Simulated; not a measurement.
# GaGeSe3: a trial structure relaxed, part 3 of 4

Where does this trial cell of GaGeSe3 go when cell and atoms are let free?

DFT PBE+D3(BJ), scalar-relativistic, plane waves, PAW.

## 4. Final relaxation

The end of the coarse run is made exact in the group found at a tolerance of 0.06 Å and reduced to its primitive cell.

input.yaml reads:

```yaml
crystal:
  lattice:
    - [3.7132278511, 0.0, 0.0]
    - [-1.8566139256, 3.2157496491, 0.0]
    - [0.0, 0.0, 9.060278565]
  atoms:
    - { symbol: Ga, position: [0.3333333333, 0.6666666667, 0.5601475364] }
    - { symbol: Ge, position: [0.0, 0.0, 0.9443211397] }
    - { symbol: Se, position: [0.3333333333, 0.6666666667, 0.1000127015] }
    - { symbol: Se, position: [0.6666666667, 0.3333333333, 0.7535949901] }
    - { symbol: Se, position: [0.0, 0.0, 0.4196209022] }
basis:
  ecutwfc: 420
kpoints:
  mp_grid: { grid: [12, 12, 4] }
hamiltonian:
  xc: pbe
  dispersion: d3bj
scf:
  occupations: { method: gaussian, width: 0.1 }
output:
  forces: true
  stress: true
  eigenvalues: true
  write_density: true
  write_potential: true
  elf: true
  volumetric_format: npy
relax:
  adjacent_minimum: "off"
  f_tol: 0.01
  max_steps: 80
  cell: { stress_tol: 0.05 }
```

The run is started by

```bash
$ dft run input.yaml --threads 1 --pin off --max-ram 2560MiB --backend cpu --events-out ev --progress --plain --runs-dir out
```

The program printed:

```text
Warning: RAYON_NUM_THREADS=1 ignored (pool sized by the plan → 1); use --threads N
Engine: dft, aarch64-unknown-linux-gnu
Pseudopotentials: kind: paw
Pseudopotential: Ga, paw, valence charge 13, recommended cutoff 420 eV (normal), Ga.paw
Pseudopotential: Ge, paw, valence charge 14, recommended cutoff 420 eV (normal), Ge.paw
Pseudopotential: Se, paw, valence charge 16, recommended cutoff 420 eV (normal), Se.paw
Functional definition: PBE
  parameter kappa = 0.804
  parameter beta = 0.06672455060314922
  exchange = pbe_x(kappa = kappa, mu = beta*pi^2/3)
  correlation = pbe_c(beta = beta)
Crystal: 5 atoms, lattice volume = 108.187 Å³
Basis set: ecut = 420 eV, 2119 PW (Γ), exchange–correlation on 50×50×128 points (8 copies of the dense FFT grid, shifted against one another)
Bands: 45, of which v1, the nominal top of the filled ones, is band 38 counted from 1 (37 counted from 0)
Symmetry: 6 space group operations
Space group: P3m1 (ITA 156), of the structure as read, at distance tolerance 4.8e-5 Å
k-points: 69 of 576 (time reversal used)
Non-local potential: Ga, projectors of the file, l = 0: 2, l = 1: 2, l = 2: 3, l = 3: 1
Non-local potential: Ge, projectors of the file, l = 0: 2, l = 1: 2, l = 2: 3, l = 3: 1
Non-local potential: Se, projectors of the file, l = 0: 2, l = 1: 2, l = 2: 3, l = 3: 1
PAW form: soft (Blöchl's): semilocal exchange-correlation on the pseudo side does not see the compensation charge
PAW one-centre angular grid: Ga, 590 points (default); XC on 64 Gauss nodes
PAW one-centre angular grid: Ge, 590 points (default); XC on 64 Gauss nodes
PAW one-centre angular grid: Se, 590 points (default); XC on 64 Gauss nodes
Initial density: superposition of atomic densities (neutral atoms: chi_scale 0, normalization atom), corrected by the library's trained network
Initial wavefunctions: pseudopotential atomic-orbital guess
Functional: x = pbe(κ = 0.804, μ = 0.2195149727645171), c = pbe(β = 0.06672455060314922)
SCF iter   1: F=—  HF=-24488.589157 eV  |F-HF|=—  |Δ(HF+E_count)|=         —  Δρ=2.45e-3  dr2=2.69e-2  ethr=1.77e-3  ⟨swp⟩=6.3  Hψ=11254  notcnv=0  defer=2
preconditioner: auto → LDOS  [metal: Δε(μ)=0.047 eV  Ē_g=12.616 eV  σ=0.100 eV  W_gap=0.26  n_scr=36 (ndim 8)  ℏωp=21.1 eV  f_vac=0.036  D(μ)=1.20/eV (n_scr^D=4)  β→1.0]
SCF iter   2: F=—  HF=-24488.584700 eV  |F-HF|=—  |Δ(HF+E_count)|=   4.46e-3  Δρ=1.13e-3  dr2=6.40e-3  ethr=3.59e-5  ⟨swp⟩=2.0  Hψ=4161  notcnv=0  defer=87
SCF iter   3: F=—  HF=-24488.583523 eV  |F-HF|=—  |Δ(HF+E_count)|=   1.18e-3  Δρ=4.04e-4  dr2=6.24e-4  ethr=8.53e-6  ⟨swp⟩=2.0  Hψ=4493  notcnv=0  defer=87
SCF iter   4: F=—  HF=-24488.583351 eV  |F-HF|=—  |Δ(HF+E_count)|=   1.73e-4  Δρ=8.74e-5  dr2=9.87e-6  ethr=8.32e-7  ⟨swp⟩=2.0  Hψ=4182  notcnv=0  defer=87
SCF iter   5: F=—  HF=-24488.583307 eV  |F-HF|=—  |Δ(HF+E_count)|=   4.40e-5  Δρ=3.08e-5  dr2=1.56e-6  ethr=1.32e-8  ⟨swp⟩=2.0  Hψ=4860  notcnv=0  defer=87
SCF iter   6: F=-24488.583306 eV  HF=-24488.583306 eV  |F-HF|=6.63e-9  |Δ(HF+E_count)|=   5.42e-7  Δρ=6.34e-6  dr2=4.48e-8  ethr=1.33e-10  ⟨swp⟩=10.1  Hψ=21827  notcnv=0
SCF 1 converged in 6 iterations: F = -24488.583306 eV  dr2 = 4.48e-8
relax step   1: F+E_penalty+E_count = -24488.58330600 eV  Δ(F+E_penalty+E_count) = +0.000e0 eV  max|allowed force component| = 4.448e-2 eV/Å  Δτ_max = 0.0000 Å  P = -0.088 GPa  Ω = 108.187 Å³  (6 SCF iters, dr2 threshold 1.00e-7 eV, accepted)
Crystal: 5 atoms, lattice volume = 109.484 Å³
Basis set: ecut = 420 eV, 2179 PW (Γ), exchange–correlation on 50×50×128 points (8 copies of the dense FFT grid, shifted against one another)
Initial density: handed on by an earlier stage of this run
Initial wavefunctions: those handed on with the density
iter 1 solved again at ethr=2.56e-5 eV; its pass at ethr=3.10e-3 eV (dr2=1.92e-2 eV) is discarded
SCF iter   1: F=—  HF=-24488.581881 eV  |F-HF|=—  |Δ(HF+E_count)|=         —  Δρ=5.78e-3  dr2=1.83e-2  ethr=2.56e-5  ⟨swp⟩=2.1  Hψ=12704  notcnv=0
preconditioner: auto → LDOS  [metal: Δε(μ)=0.018 eV  Ē_g=12.609 eV  σ=0.100 eV  W_gap=0.10  n_scr=36 (ndim 8)  ℏωp=21.0 eV  f_vac=0.053  D(μ)=1.15/eV (n_scr^D=2)  β→1.0]
SCF iter   2: F=—  HF=-24488.580180 eV  |F-HF|=—  |Δ(HF+E_count)|=   1.70e-3  Δρ=2.47e-3  dr2=1.17e-2  ethr=2.43e-5  ⟨swp⟩=2.0  Hψ=6211  notcnv=0
SCF iter   3: F=—  HF=-24488.576520 eV  |F-HF|=—  |Δ(HF+E_count)|=   3.66e-3  Δρ=3.83e-4  dr2=5.53e-4  ethr=1.56e-5  ⟨swp⟩=2.1  Hψ=4599  notcnv=0
SCF iter   4: F=—  HF=-24488.576440 eV  |F-HF|=—  |Δ(HF+E_count)|=   7.97e-5  Δρ=1.15e-4  dr2=2.03e-5  ethr=7.37e-7  ⟨swp⟩=2.0  Hψ=4313  notcnv=0
SCF iter   5: F=—  HF=-24488.576412 eV  |F-HF|=—  |Δ(HF+E_count)|=   2.78e-5  Δρ=4.88e-5  dr2=3.77e-6  ethr=2.70e-8  ⟨swp⟩=2.0  Hψ=4359  notcnv=0
SCF iter   6: F=-24488.576411 eV  HF=-24488.576411 eV  |F-HF|=5.64e-8  |Δ(HF+E_count)|=   1.07e-6  Δρ=1.26e-5  dr2=1.47e-7  ethr=3.66e-10  ⟨swp⟩=7.0  Hψ=21207  notcnv=0
SCF 2 converged in 6 iterations: F = -24488.576411 eV  dr2 = 1.47e-7
relax step   2: F+E_penalty+E_count = -24488.57641108 eV  Δ(F+E_penalty+E_count) = +6.895e-3 eV  max|allowed force component| = 1.241e-1 eV/Å  Δτ_max = 0.0644 Å  P = +0.065 GPa  Ω = 109.484 Å³  energy of the carried Pulay correction = -2.062e-4 eV  (6 SCF iters, dr2 threshold 2.75e-7 eV, rejected (line search))
Crystal: 5 atoms, lattice volume = 108.428 Å³
iter 1 solved again at ethr=1.37e-5 eV; its pass at ethr=3.10e-3 eV (dr2=1.03e-2 eV) is discarded
SCF iter   1: F=—  HF=-24488.587476 eV  |F-HF|=—  |Δ(HF+E_count)|=         —  Δρ=4.39e-3  dr2=1.07e-2  ethr=1.37e-5  ⟨swp⟩=2.0  Hψ=11586  notcnv=0
preconditioner: auto → LDOS  [metal: Δε(μ)=0.069 eV  Ē_g=12.607 eV  σ=0.100 eV  W_gap=0.37  n_scr=36 (ndim 8)  ℏωp=21.1 eV  f_vac=0.036  D(μ)=1.15/eV (n_scr^D=2)  β→1.0]
SCF iter   2: F=—  HF=-24488.586752 eV  |F-HF|=—  |Δ(HF+E_count)|=   7.24e-4  Δρ=1.97e-3  dr2=7.96e-3  ethr=1.37e-5  ⟨swp⟩=2.0  Hψ=6211  notcnv=0
SCF iter   3: F=—  HF=-24488.584326 eV  |F-HF|=—  |Δ(HF+E_count)|=   2.43e-3  Δρ=3.15e-4  dr2=3.47e-4  ethr=1.06e-5  ⟨swp⟩=2.0  Hψ=4322  notcnv=0
SCF iter   4: F=—  HF=-24488.584269 eV  |F-HF|=—  |Δ(HF+E_count)|=   5.68e-5  Δρ=9.85e-5  dr2=1.24e-5  ethr=4.63e-7  ⟨swp⟩=2.0  Hψ=4314  notcnv=0
SCF iter   5: F=—  HF=-24488.584224 eV  |F-HF|=—  |Δ(HF+E_count)|=   4.55e-5  Δρ=3.95e-5  dr2=2.52e-6  ethr=1.66e-8  ⟨swp⟩=2.0  Hψ=4660  notcnv=0
SCF iter   6: F=—  HF=-24488.584222 eV  |F-HF|=—  |Δ(HF+E_count)|=   1.28e-6  Δρ=1.00e-5  dr2=7.68e-8  ethr=3.35e-9  ⟨swp⟩=2.0  Hψ=4314  notcnv=0
SCF iter   7: F=—  HF=-24488.584222 eV  |F-HF|=—  |Δ(HF+E_count)|=   2.46e-8  Δρ=2.48e-6  dr2=7.95e-9  ethr=1.02e-10  ⟨swp⟩=2.0  Hψ=4568  notcnv=0
SCF iter   8: F=—  HF=-24488.584222 eV  |F-HF|=—  |Δ(HF+E_count)|=  9.39e-10  Δρ=6.84e-7  dr2=4.35e-10  ethr=1.06e-11  ⟨swp⟩=2.0  Hψ=4594  notcnv=0
SCF iter   9: F=-24488.584222 eV  HF=-24488.584222 eV  |F-HF|=2.91e-11  |Δ(HF+E_count)|=  1.60e-10  Δρ=1.90e-7  dr2=3.40e-11  ethr=1.00e-12  ⟨swp⟩=6.0  Hψ=14943  notcnv=0
SCF 3 converged in 9 iterations: F = -24488.584222 eV  dr2 = 3.40e-11
relax step   3: F+E_penalty+E_count = -24488.58422229 eV  Δ(F+E_penalty+E_count) = -9.163e-4 eV  max|allowed force component| = 1.600e-2 eV/Å  Δτ_max = 0.0155 Å  P = -0.030 GPa  Ω = 108.428 Å³  energy of the carried Pulay correction = -3.844e-5 eV  (9 SCF iters, accepted)
Crystal: 5 atoms, lattice volume = 108.336 Å³
iter 1 solved again at ethr=4.92e-7 eV; its pass at ethr=3.10e-3 eV (dr2=3.69e-4 eV) is discarded
SCF iter   1: F=—  HF=-24488.584169 eV  |F-HF|=—  |Δ(HF+E_count)|=         —  Δρ=5.27e-4  dr2=3.66e-4  ethr=4.92e-7  ⟨swp⟩=2.0  Hψ=10484  notcnv=0
preconditioner: auto → LDOS  [metal: Δε(μ)=0.069 eV  Ē_g=12.605 eV  σ=0.100 eV  W_gap=0.37  n_scr=36 (ndim 8)  ℏωp=21.1 eV  f_vac=0.037  D(μ)=1.15/eV (n_scr^D=2)  β→1.0]
SCF iter   2: F=—  HF=-24488.584111 eV  |F-HF|=—  |Δ(HF+E_count)|=   5.86e-5  Δρ=1.58e-4  dr2=5.27e-5  ethr=4.88e-7  ⟨swp⟩=2.0  Hψ=4311  notcnv=0
SCF iter   3: F=—  HF=-24488.584055 eV  |F-HF|=—  |Δ(HF+E_count)|=   5.59e-5  Δρ=4.34e-5  dr2=4.43e-6  ethr=7.03e-8  ⟨swp⟩=2.0  Hψ=4314  notcnv=0
SCF iter   4: F=—  HF=-24488.584053 eV  |F-HF|=—  |Δ(HF+E_count)|=   2.28e-6  Δρ=1.35e-5  dr2=1.67e-7  ethr=5.91e-9  ⟨swp⟩=2.0  Hψ=4659  notcnv=0
SCF iter   5: F=—  HF=-24488.584052 eV  |F-HF|=—  |Δ(HF+E_count)|=   8.35e-8  Δρ=3.64e-6  dr2=3.43e-8  ethr=2.13e-11  ⟨swp⟩=8.6  Hψ=19983  notcnv=0
SCF iter   6: F=-24488.584052 eV  HF=-24488.584052 eV  |F-HF|=7.64e-11  |Δ(HF+E_count)|=   9.83e-9  Δρ=1.01e-6  dr2=9.96e-10  ethr=2.13e-11  ⟨swp⟩=7.0  Hψ=17107  notcnv=0
SCF 4 converged in 6 iterations: F = -24488.584052 eV  dr2 = 9.96e-10
relax step   4: F+E_penalty+E_count = -24488.58405245 eV  Δ(F+E_penalty+E_count) = +1.698e-4 eV  max|allowed force component| = 4.177e-2 eV/Å  Δτ_max = 0.0042 Å  P = +0.029 GPa  Ω = 108.336 Å³  energy of the carried Pulay correction = -2.383e-5 eV  (6 SCF iters, dr2 threshold 1.60e-8 eV, rejected (line search))
Crystal: 5 atoms, lattice volume = 108.346 Å³
iter 1 solved again at ethr=3.87e-7 eV; its pass at ethr=3.10e-3 eV (dr2=2.90e-4 eV) is discarded
SCF iter   1: F=—  HF=-24488.584371 eV  |F-HF|=—  |Δ(HF+E_count)|=         —  Δρ=3.97e-4  dr2=2.89e-4  ethr=3.87e-7  ⟨swp⟩=1.9  Hψ=10406  notcnv=0
preconditioner: auto → LDOS  [metal: Δε(μ)=0.067 eV  Ē_g=12.604 eV  σ=0.100 eV  W_gap=0.37  n_scr=36 (ndim 8)  ℏωp=21.1 eV  f_vac=0.037  D(μ)=1.15/eV (n_scr^D=2)  β→1.0]
SCF iter   2: F=—  HF=-24488.584329 eV  |F-HF|=—  |Δ(HF+E_count)|=   4.21e-5  Δρ=1.29e-4  dr2=5.45e-5  ethr=3.85e-7  ⟨swp⟩=2.0  Hψ=4314  notcnv=0
SCF iter   3: F=—  HF=-24488.584272 eV  |F-HF|=—  |Δ(HF+E_count)|=   5.71e-5  Δρ=4.18e-5  dr2=6.52e-6  ethr=7.27e-8  ⟨swp⟩=2.0  Hψ=3790  notcnv=0
SCF iter   4: F=—  HF=-24488.584270 eV  |F-HF|=—  |Δ(HF+E_count)|=   1.70e-6  Δρ=7.37e-6  dr2=7.01e-8  ethr=8.69e-9  ⟨swp⟩=2.0  Hψ=4659  notcnv=0
SCF iter   5: F=—  HF=-24488.584270 eV  |F-HF|=—  |Δ(HF+E_count)|=   7.18e-9  Δρ=2.13e-6  dr2=1.13e-8  ethr=9.35e-11  ⟨swp⟩=2.0  Hψ=4790  notcnv=0
SCF iter   6: F=—  HF=-24488.584270 eV  |F-HF|=—  |Δ(HF+E_count)|=   2.13e-9  Δρ=6.72e-7  dr2=4.13e-10  ethr=1.50e-11  ⟨swp⟩=2.0  Hψ=4761  notcnv=0
SCF iter   7: F=—  HF=-24488.584270 eV  |F-HF|=—  |Δ(HF+E_count)|=  1.31e-10  Δρ=2.01e-7  dr2=5.84e-11  ethr=1.00e-12  ⟨swp⟩=6.0  Hψ=14697  notcnv=0
SCF iter   8: F=-24488.584270 eV  HF=-24488.584270 eV  |F-HF|=7.28e-12  |Δ(HF+E_count)|=  1.46e-11  Δρ=6.07e-8  dr2=5.07e-12  ethr=1.00e-12  ⟨swp⟩=5.2  Hψ=13663  notcnv=0
SCF 5 converged in 8 iterations: F = -24488.584270 eV  dr2 = 5.07e-12
relax step   5: F+E_penalty+E_count = -24488.58426996 eV  Δ(F+E_penalty+E_count) = -4.767e-5 eV  max|allowed force component| = 3.496e-3 eV/Å  Δτ_max = 0.0018 Å  P = -0.002 GPa  Ω = 108.346 Å³  energy of the carried Pulay correction = -2.547e-5 eV  (8 SCF iters, accepted)
Initial wavefunctions: pseudopotential atomic-orbital guess (no wavefunctions were taken with the density)
iter 1 solved again at ethr=1.00e-7 eV; its pass at ethr=3.10e-3 eV (dr2=7.53e-5 eV) is discarded
SCF iter   1: F=—  HF=-24488.581856 eV  |F-HF|=—  |Δ(HF+E_count)|=         —  Δρ=3.51e-4  dr2=3.14e-6  ethr=1.00e-7  ⟨swp⟩=3.0  Hψ=17776  notcnv=0
preconditioner: auto → LDOS  [metal: Δε(μ)=0.068 eV  Ē_g=12.602 eV  σ=0.100 eV  W_gap=0.37  n_scr=36 (ndim 8)  ℏωp=21.1 eV  f_vac=0.037  D(μ)=1.15/eV (n_scr^D=2)  β→1.0]
SCF iter   2: F=—  HF=-24488.584293 eV  |F-HF|=—  |Δ(HF+E_count)|=   2.44e-3  Δρ=1.20e-5  dr2=6.62e-7  ethr=4.19e-9  ⟨swp⟩=3.0  Hψ=4192  notcnv=0
SCF iter   3: F=—  HF=-24488.584293 eV  |F-HF|=—  |Δ(HF+E_count)|=   5.40e-8  Δρ=7.55e-6  dr2=1.35e-7  ethr=8.82e-10  ⟨swp⟩=2.0  Hψ=3942  notcnv=0
SCF iter   4: F=—  HF=-24488.584293 eV  |F-HF|=—  |Δ(HF+E_count)|=   1.49e-7  Δρ=1.97e-6  dr2=1.14e-8  ethr=1.80e-10  ⟨swp⟩=2.0  Hψ=5456  notcnv=0
SCF iter   5: F=—  HF=-24488.584293 eV  |F-HF|=—  |Δ(HF+E_count)|=   5.00e-9  Δρ=6.33e-7  dr2=1.18e-9  ethr=1.52e-11  ⟨swp⟩=2.0  Hψ=3761  notcnv=0
SCF iter   6: F=—  HF=-24488.584293 eV  |F-HF|=—  |Δ(HF+E_count)|=  1.78e-10  Δρ=1.58e-7  dr2=8.67e-11  ethr=1.58e-12  ⟨swp⟩=2.0  Hψ=5431  notcnv=0
SCF iter   7: F=-24488.584293 eV  HF=-24488.584293 eV  |F-HF|=0.00e0  |Δ(HF+E_count)|=  3.64e-11  Δρ=3.44e-8  dr2=1.86e-12  ethr=1.00e-12  ⟨swp⟩=5.8  Hψ=13522  notcnv=0
SCF 6 converged in 7 iterations: F = -24488.584293 eV  dr2 = 1.86e-12
relax step   6: F+E_penalty+E_count = -24488.58429324 eV  Δ(F+E_penalty+E_count) = -2.328e-5 eV  max|allowed force component| = 3.493e-3 eV/Å  Δτ_max = 0.0000 Å  P = -0.002 GPa  Ω = 108.346 Å³  stress off target by 4.16e-3 GPa  SCF on the basis re-selected at this cell (its energy is not comparable with the rows above)  (7 SCF iters)
basis re-selected at this cell: Δ(F+E_penalty+E_count) = -2.328e-5 eV, ΔP = -0.000 GPa vs the last step (what re-selecting the basis moved, of the pressure what is left beyond the Pulay correction that the steps carried, after the strain that the cell walked since its last selection, with what the two solves' SCF thresholds leave and, on support functions, any second-order correction that the steps lacked; it is no measure of the basis error at this ecutwfc). This SCF's stress stands 4.16e-3 GPa from its target on what of the cell is left free (relax.cell.stress_tol is 5.00e-2 GPa) and its largest allowed force component is 3.49e-3 eV/Å (relax.f_tol is 1.00e-2 eV/Å): within both
SCF converged after 7 iterations
Free energy (F): -24488.584293 eV
Harris-Foulkes:  -24488.584293 eV  (|F-HF|=0.00e0)
Internal energy: -24488.578553 eV  (E = F + TS)
E sigma→0 (E₀):  -24488.581423 eV
Entropy (-TS):   -0.005740 eV (-1.148 meV/atom)
Fermi energy:    9.153053 eV
--- Per-component energies (eV) ---
  E_band       = -1284.105161
  E_kinetic    = 582.061358
  E_local      = -11524.846711  (includes V_loc(G=0)·N_el)
  E_nonlocal   = -943.108902
  E_hartree    = 5543.524791
  E_xc         = -456.982261
  E_vxc        = -416.838042  (∫ρ·V_xc dr)
  E_paw        = -9743.404459  (= ΣΔE_a)
  E_vpaw       = -68.420871  (= ΣTr[D̂ρ^β])
  E_aug_tail   = -0.001569  (compensation charges beyond the density's cutoff)
  E_ewald      = -7944.040462
  E_disp       = -1.780340  (pairwise vdW)
  E_smearing   = -0.005740  (= −TS)
  E_closure    = -0.000000  (closes the sum)
  Σ components = -24488.584293   (vs F -24488.584293, Δ=0.00e0)
--- Forces (eV/Å), atoms counted from 1 ---
  atom   1  Ga     0.00000000    -0.00000000     0.00181946
  atom   2  Ge    -0.00000000     0.00000000    -0.00136891
  atom   3  Se    -0.00000000     0.00000000    -0.00041748
  atom   4  Se     0.00000000     0.00000000     0.00345937
  atom   5  Se    -0.00000000     0.00000000    -0.00349289
  max |Σ_I F_I| component: 4.38e-7 eV/Å
--- Stress (GPa, compression-positive) ---
       -0.004157       0.000000       0.000000
        0.000000      -0.004157       0.000000
        0.000000       0.000000       0.002443
  P = ⅓ Tr σ = -0.0020 GPa (-0.020 kbar)
--- Band table (eV; the first three rows and the last of 69) ---
  k-point 0: bands = ["-38.5716", "-38.5716", "-38.5489", "-38.5489", "-38.5408", "-38.5052", "-38.5052", "-38.4990", "-38.4990", "-38.4961", "-38.1589", "-38.1589", "-38.1360", "-38.1360", "-38.1274", "-15.7185", "-15.7185", "-15.7096", "-15.7038", "-15.7038", "-5.7344", "-5.7344", "-5.7335", "-5.7008", "-5.6679", "-5.6679", "-4.6515", "-4.0950", "1.7443", "3.8766", "7.7941", "7.7941", "8.0955", "8.0955", "8.3108", "8.4516", "8.4516", "8.7709", "11.1821", "11.7567", "12.2238", "12.2238", "13.7778", "14.2970", "14.2970"]
  k-point 1: bands = ["-38.5716", "-38.5716", "-38.5489", "-38.5489", "-38.5408", "-38.5052", "-38.5052", "-38.4990", "-38.4990", "-38.4961", "-38.1589", "-38.1589", "-38.1360", "-38.1360", "-38.1274", "-15.7185", "-15.7185", "-15.7096", "-15.7038", "-15.7038", "-5.7344", "-5.7344", "-5.7258", "-5.6707", "-5.6679", "-5.6679", "-4.8184", "-3.9360", "1.5221", "4.3100", "7.4293", "7.7914", "7.7914", "8.1121", "8.1121", "8.4354", "8.4354", "9.5382", "11.0332", "11.7716", "12.2081", "12.2081", "13.8937", "14.3592", "14.3592"]
  k-point 2: bands = ["-38.5716", "-38.5716", "-38.5489", "-38.5489", "-38.5408", "-38.5052", "-38.5052", "-38.4990", "-38.4990", "-38.4961", "-38.1589", "-38.1589", "-38.1360", "-38.1360", "-38.1274", "-15.7185", "-15.7185", "-15.7096", "-15.7038", "-15.7038", "-5.7344", "-5.7344", "-5.7235", "-5.6679", "-5.6679", "-5.6270", "-4.9535", "-3.8162", "1.3386", "4.8080", "6.7948", "7.7890", "7.7890", "8.1302", "8.1302", "8.4175", "8.4175", "10.0385", "10.7988", "11.7915", "12.1928", "12.1928", "14.0213", "14.4235", "14.4235"]
  k-point 68: bands = ["-38.5711", "-38.5710", "-38.5491", "-38.5491", "-38.5404", "-38.5047", "-38.5047", "-38.4992", "-38.4992", "-38.4956", "-38.1584", "-38.1583", "-38.1362", "-38.1362", "-38.1269", "-15.7258", "-15.7214", "-15.7019", "-15.7014", "-15.7010", "-5.9099", "-5.7964", "-5.6673", "-5.6647", "-5.6621", "-3.5108", "-3.4618", "-2.9704", "0.3726", "2.2448", "3.7937", "4.6430", "4.8476", "5.3527", "6.2739", "6.3850", "7.1187", "9.8926", "10.8817", "13.2560", "13.6220", "13.8241", "14.6407", "16.4394", "16.7864"]
--- Relaxed structure (5 steps of the walk, 3 accepted, 1 SCFs on fresh bases) ---
  F+E_penalty+E_count = -24488.58429324 eV   max|allowed force component| = 3.493e-3 eV/Å   (the final SCF, on the basis selected at the relaxed cell)
  cell:  # Å, volume = 108.3464 Å³
    - [3.717083746635207, 2.8897470129562448e-11, 1.411324502421641e-19]
    - [-1.8585418733426295, 3.219088952565881, -1.448434160523047e-19]
    - [3.443632777290408e-19, -2.0927376639630434e-19, 9.054803234261797]
  atoms:
    - { symbol: Ga, position: [0.33333333333333326, 0.6666666666666666, 0.5611190633351825] }
    - { symbol: Ge, position: [-1.482028357514697e-17, -3.3177487784314536e-17, 0.9430819889303544] }
    - { symbol: Se, position: [0.33333333333333326, 0.6666666666666666, 0.09843707312119487] }
    - { symbol: Se, position: [0.6666666666666667, 0.33333333333333337, 0.7540367970022088] }
    - { symbol: Se, position: [-1.478339662694307e-17, -3.34528157139909e-17, 0.4210223475110588] }
```

Wall time 6.7 min (1 thread of Arm Neoverse N1, shared host); peak memory 0.56 GiB.

Relaxation path:

| step | energy from step 1 (eV/cell) | largest force component (eV/Å) | pressure (GPa) | volume (Å³) |
| --- | --- | --- | --- | --- |
| 1 | 0.0000 | 0.0445 | -0.09 | 108.19 |
| 2 | 0.0069 | 0.1241 | 0.07 | 109.48 |
| 3 | -0.0009 | 0.0160 | -0.03 | 108.43 |
| 4 | -0.0007 | 0.0418 | 0.03 | 108.34 |
| 5 | -0.0010 | 0.0035 | 0.00 | 108.35 |
| 6 | -0.0010 | 0.0035 | 0.00 | 108.35 |

Step 1 is the start. Step 6 repeats the geometry before it on a plane-wave basis chosen anew for that cell, so its energy need not be comparable with the rows above. Steps 2, 4 were tried and not accepted.

|  | before | after | change |
| --- | --- | --- | --- |
| a (Å) | 3.713 | 3.717 | +0.1 % |
| b (Å) | 3.713 | 3.717 | +0.1 % |
| c (Å) | 9.060 | 9.055 | -0.1 % |
| volume (Å³/atom) | 21.64 | 21.67 | +0.1 % |
| shortest distance (Å) | 2.493 | 2.493 | 0.0 % |
| space group (0.01 Å) | P3m1 | P3m1 | same |

Forces and stress were held to the start's 6 operations: a distortion of lower symmetry was not tested.

Density in a lattice plane of the grid's cell (edges 3.72 and 9.05 Å, at 0.667 of the third edge), which holds Ga and Se.

Values in e/Å³, 12 rows by 6 columns:
```
 0.19  0.11  0.10  0.11  0.19  0.29
 0.21  0.07  0.04  0.07  0.21  0.34
 0.26  0.11  0.07  0.11  0.28  0.43
 0.18  0.23  0.36  0.23  0.19  0.21
 0.19  1.64 27.21  1.76  0.18  0.10
 0.27  0.62  2.54  0.63  0.27  0.25
 0.28  0.15  0.14  0.15  0.27  0.41
 0.11  0.05  0.04  0.05  0.11  0.17
 0.05  0.11  0.16  0.11  0.05  0.04
 0.15  0.81  3.11  0.83  0.15  0.05
 0.28  2.78 32.33  2.99  0.29  0.10
 0.25  0.47  0.68  0.47  0.25  0.21
```
Columns run along the first of these edges and rows up along the second, over one cell in 6 and 12 even steps from the bottom left corner. Atoms in the plane (fractional): Ga at (0.33, 0.56), Se at (0.33, 0.10).

ELF in the same plane.

Ten even steps from '0' (0.02) to '9' (0.86):
```
3345443333
3100012344
4100002465
5200013677
6311124787
6422234677
3222223333
2210022211
3200012322
5321124666
7522235777
7411125788
6200003677
2000000244
0257641000
3899996200
6997898401
7862388512
6885688522
5788876433
```
Columns run along the first of these edges and rows up along the second, over one cell in 10 and 20 even steps from the bottom left corner. Atoms in the plane (fractional): Ga at (0.33, 0.56), Se at (0.33, 0.10).

Both are smooth fields of the valence electrons: close to the nuclei they are not physical.

Maxima of ELF outside the ion cores: 0.87 beside Se, off the lines to its neighbours, 0.9 Å from Se; 0.81 on the Se–Ga line, 0.9 Å from Se; 0.81 in the shell around Se, 0.9 Å from Se.

(Continued in part 4 of 4.)
